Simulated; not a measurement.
# ScIr3: a stacking-fault curve, part 2 of 2

This session takes ScIr3 and sets out to slide the crystal rigidly across a (1 0 0) plane.

DFT PBEsol, scalar-relativistic, plane waves, PAW. Earlier steps stand in the parts before.

## 7. A further run, with the input changed

The input, input.yaml:

```yaml
crystal:
  lattice:
    - [0.0, -3.8960286913, 0.0]
    - [0.0, 0.0, -3.8960286913]
    - [11.688086074, -1.9480143456, 1.9480143456]
  atoms:
    - { symbol: Sc, position: [-0.1249916667, 1.1249916667, 0.2499833333] }
    - { symbol: Sc, position: [-0.2916583333, 1.2916583333, 0.5833166667] }
    - { symbol: Sc, position: [-0.458325, 1.458325, 0.91665] }
    - { symbol: Ir, position: [0.041675, 0.958325, 0.91665] }
    - { symbol: Ir, position: [0.3750083333, 0.6249916667, 0.2499833333] }
    - { symbol: Ir, position: [0.2083416667, 0.7916583333, 0.5833166667] }
    - { symbol: Ir, position: [0.4583416667, 1.0416583333, 0.0833166667] }
    - { symbol: Ir, position: [0.291675, 1.208325, 0.41665] }
    - { symbol: Ir, position: [0.1250083333, 1.3749916667, 0.7499833333] }
    - { symbol: Ir, position: [-0.0416583333, 0.5416583333, 0.0833166667] }
    - { symbol: Ir, position: [-0.208325, 0.708325, 0.41665] }
    - { symbol: Ir, position: [-0.3749916667, 0.8749916667, 0.7499833333] }
basis:
  ecutwfc: 420
kpoints:
  mp_grid: { grid: [12, 12, 4] }
hamiltonian:
  xc: pbesol
scf:
  occupations: { method: gaussian, width: 0.15 }
  max_iter: 1
output:
  forces: true
  eigenvalues: true
  stress: true
```

Started as:

```
$ dft run input.yaml --threads 2 --pin off --max-ram 5120MiB --backend cpu --events-out ev --progress --plain --runs-dir out
```

Standard output:

```text
Warning: crystal.symmetry: narrowed to the stabiliser of the k-point mesh — unitary ops 16 → 4; excluded 12 operations that carry a point of the 12×12×4 mesh (shift [0, 0, 0]) off the mesh (the run samples exactly the mesh kpoints.mp_grid names, as under crystal.symmetry.detect: false, and its converged state has the mesh's symmetry, not the crystal's; ε∞, the Born charges and the force constants of a linear response (`dielectric:` by the response, `phonons.method: dfpt`) are averaged over those of the crystal's operations that the state keeps within a tolerance, where `mesh_tensors`, `unaveraged_element` or `gamma_mean_max_change_ev_ang2` stands beside them; a row that `dielectric.field_direction` solves alone is averaged likewise, with nothing beside; a Γ-centred mesh of equal divisions is mapped onto itself by every operation and keeps the whole group, as does a half-shifted one under kpoints.further_shifts: images)
Warning: RAYON_NUM_THREADS=2 ignored (pool sized by the plan → 2); use --threads N
Engine: dft, aarch64-unknown-linux-gnu
Pseudopotentials: kind: paw
Pseudopotential: Sc, paw, valence charge 11, recommended cutoff 420 eV (normal), Sc.paw
Pseudopotential: Ir, paw, valence charge 17, recommended cutoff 420 eV (normal), Ir.paw
Functional definition: PBEsol
  exchange = pbesol_x
  correlation = pbesol_c
Crystal: 12 atoms, lattice volume = 177.414 Å³
Basis set: ecut = 420 eV, 3515 PW (Γ), exchange–correlation on 54×54×162 points (8 copies of the dense FFT grid, shifted against one another)
Bands: 112, of which v1, the nominal top of the filled ones, is band 93 counted from 1 (92 counted from 0)
Symmetry: 4 space group operations
k-points: 164 of 576
Non-local potential: Sc, projectors of the file, l = 0: 3, l = 1: 2, l = 2: 3, l = 3: 1
Non-local potential: Ir, projectors of the file, l = 0: 3, l = 1: 2, l = 2: 2, l = 3: 1
PAW form: soft (Blöchl's): semilocal exchange-correlation on the pseudo side does not see the compensation charge
PAW frozen core: Sc, regenerated for the run's functional, and the local potential with it (the file was generated under x = pbe(κ = 0.804, μ = 0.2195149727645171), c = pbe(β = 0.06672455060314922))
PAW frozen core: Ir, regenerated for the run's functional, and the local potential with it (the file was generated under x = pbe(κ = 0.804, μ = 0.2195149727645171), c = pbe(β = 0.06672455060314922))
PAW one-centre angular grid: Sc, 590 points (default); XC on 64 Gauss nodes
PAW one-centre angular grid: Ir, 590 points (default); XC on 64 Gauss nodes
Initial density: superposition of atomic densities (neutral atoms: chi_scale 0, normalization atom), corrected by the library's trained network
Initial wavefunctions: pseudopotential atomic-orbital guess
Functional: x = pbesol(κ = 0.804, μ = 0.12345679012345678), c = pbesol(β = 0.046)
SCF iter   1: F=—  HF=-112532.308066 eV  |F-HF|=—  |Δ(HF+E_count)|=         —  Δρ=7.85e-3  dr2=1.03e-1  ethr=1.77e-3  ⟨swp⟩=4.0  Hψ=142244  notcnv=0
preconditioner: auto → Kerker (q_TF=auto, 2.750 Å⁻¹)  [metal: Δε(μ)=0.005 eV  Ē_g=9.738 eV  σ=0.150 eV  W_gap=0.02  n_scr=62 (ndim 8)  ℏωp=29.0 eV  f_vac=0.000  D(μ)=10.91/eV (n_scr^D=100)]
Error: did not converge after 1 iterations: dr2 = 1.03e-1 (threshold 1.00e-7), under the density mixer `msr1`, which `scf.mixing.algorithm: auto` chose by the deck's other keys (type `scf.mixing.algorithm: msr1` to keep it); raise `scf.max_iter`, which need not help a stalled SCF, or adjust the mixing (`scf.mixing`) or, under a smearing, its width (`scf.occupations.width`, in either direction: another width is another result); this SCF holds its density and magnetisation to the symmetry operations that it keeps, and cannot end on a state that breaks one of them: if the state sought breaks one, re-run with `crystal.symmetry.detect: false`, without `crystal.symmetry.time_reversal: true`, on a non-collinear deck whose state breaks time reversal, with `crystal.symmetry.time_reversal: false` beside it (there exact exchange or a DFT+U term alone can polarise the run; a magnetic state wants starting moments), where the deck allows it (that run may end on another state, and need not converge either); this run sums exchange and correlation on more points than the dense box has (`basis.xc_grid`), where a deck that converges on the dense box may not converge: try another level (where the key is left out runs that use forces, runs that use the stress, dielectric runs by a finite field, finite-displacement phonons, runs of phonons.displacement_patterns under a GGA or a meta-GGA, phonons by method: dfpt, dielectric runs by the response, runs on support functions, runs on PAW files under a meta-GGA or a hybrid on one, runs at kind: all_electron or under a hybrid on a GGA, runs under a text's formulas of a gradient, and runs on PAW files that evaluate rPW86 or Becke's exchange or LYP's correlation can take a finer level, which can go by the root key accuracy; a number is taken as typed), or, where it is served, `1`, the dense box, on which forces and the stress change with where the atoms sit on the grid; a lower level also moves a field's Born charges, by the response (dielectric, § Limitations, in the input reference) or by a finite field; under a meta-GGA, try another mixer (`scf.mixing.algorithm: anderson` or `broyden`); mind that the stability of the state on which such a run converges can go unchecked at the default of `scf.lower_state_search`; see `basis.xc_grid`, Limitations — the other mixer that `auto` picks from is left to try (`scf.mixing.algorithm: broyden`); it can need more iterations, either can converge an SCF that the other leaves open, and the two can end on different states; the input reference at `scf.mixing.algorithm` says more, and from which start to try it
```

Wall time 45 s (2 threads of Arm Neoverse V1, shared host); peak memory 2.1 GiB.

Convergence of the two runs. The quantity is the density residual dr2, in eV.

```csv
cycle,this run,step 6
1,0.103,0.103
2,-,0.0329
3,-,0.00235
4,-,6.9e-5
5,-,4.2e-6
6,-,1.8e-7
7,-,7.6e-9
```

## 8. Reading the log

After 1 cycle the loop was ended unconverged. The density residual dr2 stood at 0.103 eV (threshold 1.0e-7). Nothing that it prints is a result.

Look at the input: scf.max_iter is 1. The limit on iterations ended the loop before it was done.

Fix: delete scf.max_iter (the default then holds).

## 9. Point f = 0.083

The input, input.yaml:

```yaml
crystal:
  lattice:
    - [0.0, -3.8960286913, 0.0]
    - [0.0, 0.0, -3.8960286913]
    - [11.688086074, -0.32453919, 0.32453919]
  atoms:
    - { symbol: Sc, position: [-0.0208236117, 1.0208236117, 0.2499833333] }
    - { symbol: Sc, position: [-0.0485902783, 1.0485902783, 0.5833166667] }
    - { symbol: Sc, position: [-0.076356945, 1.076356945, 0.91665] }
    - { symbol: Ir, position: [0.423643055, 0.576356945, 0.91665] }
    - { symbol: Ir, position: [0.4791763883, 0.5208236117, 0.2499833333] }
    - { symbol: Ir, position: [0.4514097217, 0.5485902783, 0.5833166667] }
    - { symbol: Ir, position: [0.4930597217, 1.0069402783, 0.0833166667] }
    - { symbol: Ir, position: [0.465293055, 1.034706945, 0.41665] }
    - { symbol: Ir, position: [0.4375263883, 1.0624736117, 0.7499833333] }
    - { symbol: Ir, position: [-0.0069402783, 0.5069402783, 0.0833166667] }
    - { symbol: Ir, position: [-0.034706945, 0.534706945, 0.41665] }
    - { symbol: Ir, position: [-0.0624736117, 0.5624736117, 0.7499833333] }
basis:
  ecutwfc: 420
kpoints:
  mp_grid: { grid: [12, 12, 4] }
hamiltonian:
  xc: pbesol
scf:
  occupations: { method: gaussian, width: 0.15 }
output:
  forces: true
  stress: true
  eigenvalues: true
  write_density: true
  write_potential: true
  elf: true
  volumetric_format: npy
```

Started as:

```
$ dft run input.yaml --threads 2 --pin off --max-ram 5120MiB --backend cpu --events-out ev --progress --plain --runs-dir out
```

Standard output, shortened:

```text
[...]
SCF converged after 7 iterations
Free energy (F): -112532.010006 eV
[...]
E sigma→0 (E₀):  -112531.939827 eV
Entropy (-TS):   -0.140358 eV (-11.696 meV/atom)
Fermi energy:    21.718004 eV
[...]
--- Forces (eV/Å), atoms counted from 1 ---
  atom   1  Sc     0.15421511     0.01639756    -0.01639756
  atom   2  Sc    -0.00763891    -0.03888644     0.03888644
  atom   3  Sc    -0.93469969    -0.66340689     0.66340689
  atom   4  Ir    -1.35054936    -0.67786630     0.67786630
  atom   5  Ir    -0.08252061     0.03909729    -0.03909729
  atom   6  Ir    -0.01455350    -0.08232125     0.08232125
  atom   7  Ir     1.01961342     0.78311776    -0.75939169
  atom   8  Ir    -0.02294262     0.06150472    -0.06446049
[...]
--- Stress (GPa, compression-positive) ---
        3.527292       4.047800      -4.047800
        4.047800       1.413354       0.588206
       -4.047800       0.588206       1.413354
  P = ⅓ Tr σ = 2.1180 GPa (21.180 kbar)
--- Band table (eV; the first three rows and the last of 164) ---
[...]
```

Run time: 4 min. Hardware: 2 threads of Arm Neoverse V1, shared host; peak memory 2.1 GiB.

The maps below are laid out on this run's own conventional cell (a, b, c = 5.510, 5.510, 11.697 Å).

Density in a lattice plane of the grid's cell (edges 5.51 and 11.70 Å, at 0.500 of the third edge), which holds Sc and Ir.

Ten even steps from ' ' (0.15 e/Å³) to '@' (9.02 e/Å³):
```
                        
                        
                        
++::      ::--..      --
@@**    ..**%%--    ::@@
++..      ::--        ==
                        
                        
                        
                        
##::    ..++++..    ::##
@@::    ::####..    ==@@
..        ..          ::
                        
                        
                        
..        ..        ..::
##..    ==##++      **@@
++      --**--      ==%%
                        
```
Columns run along the first of these edges and rows up along the second, over one cell in 12 and 20 even steps from the bottom left corner. Atoms in the plane (fractional): Sc at (0.48, 0.75), Sc at (0.45, 0.42), Sc at (0.42, 0.08), Ir at (0.92, 0.08), Ir at (0.98, 0.75), Ir at (0.95, 0.42).

ELF in the same plane.

Values, 12 rows by 6 columns:
```
0.15 0.33 0.37 0.21 0.35 0.29
0.36 0.34 0.17 0.17 0.20 0.29
0.35 0.43 0.48 0.04 0.17 0.58
0.34 0.34 0.13 0.16 0.25 0.28
0.16 0.34 0.34 0.24 0.37 0.27
0.33 0.34 0.11 0.14 0.28 0.27
0.54 0.38 0.69 0.33 0.15 0.67
0.30 0.35 0.10 0.12 0.30 0.26
0.19 0.36 0.31 0.26 0.37 0.23
0.26 0.34 0.09 0.11 0.32 0.29
0.66 0.31 0.69 0.62 0.24 0.69
0.23 0.33 0.12 0.07 0.31 0.29
```
Columns run along the first of these edges and rows up along the second, over one cell in 6 and 12 even steps from the bottom left corner. Atoms in the plane (fractional): Sc at (0.48, 0.75), Sc at (0.45, 0.42), Sc at (0.42, 0.08), Ir at (0.92, 0.08), Ir at (0.98, 0.75), Ir at (0.95, 0.42).

Both are smooth fields of the valence electrons: close to the nuclei they are not physical.

## 10. The scan collected

All points in order; energies are free energies above the reference cell:

```
    f  γ (mJ/m²)  shear traction (GPa)
0.000          0                   0.0
0.083        649                  25.2
0.167       1847                  21.8
0.333       1981                 -18.2
0.500        356                   0.0
```

Not run, since symmetry makes them alike: 0.667 repeats 0.333, 0.833 repeats 0.167. Energy, pressure and gap are the same there.

## 11. What came out

This closing draws on all 2 parts.

| quantity | value |
| --- | --- |
| highest fault energy sampled | 1981 mJ/m² at f = 0.333 |
| largest shear traction sampled | 25.2 GPa |
| step 7, run with max_iter 1 (against step 6) | not converged, 1 SCF cycle |

In words: The highest point computed is 1981 mJ/m², at f = 0.333; the true top can lie between points. The values are for rigid blocks: relaxation normal to the plane would bring them down. The runs treat Ir without spin-orbit coupling.
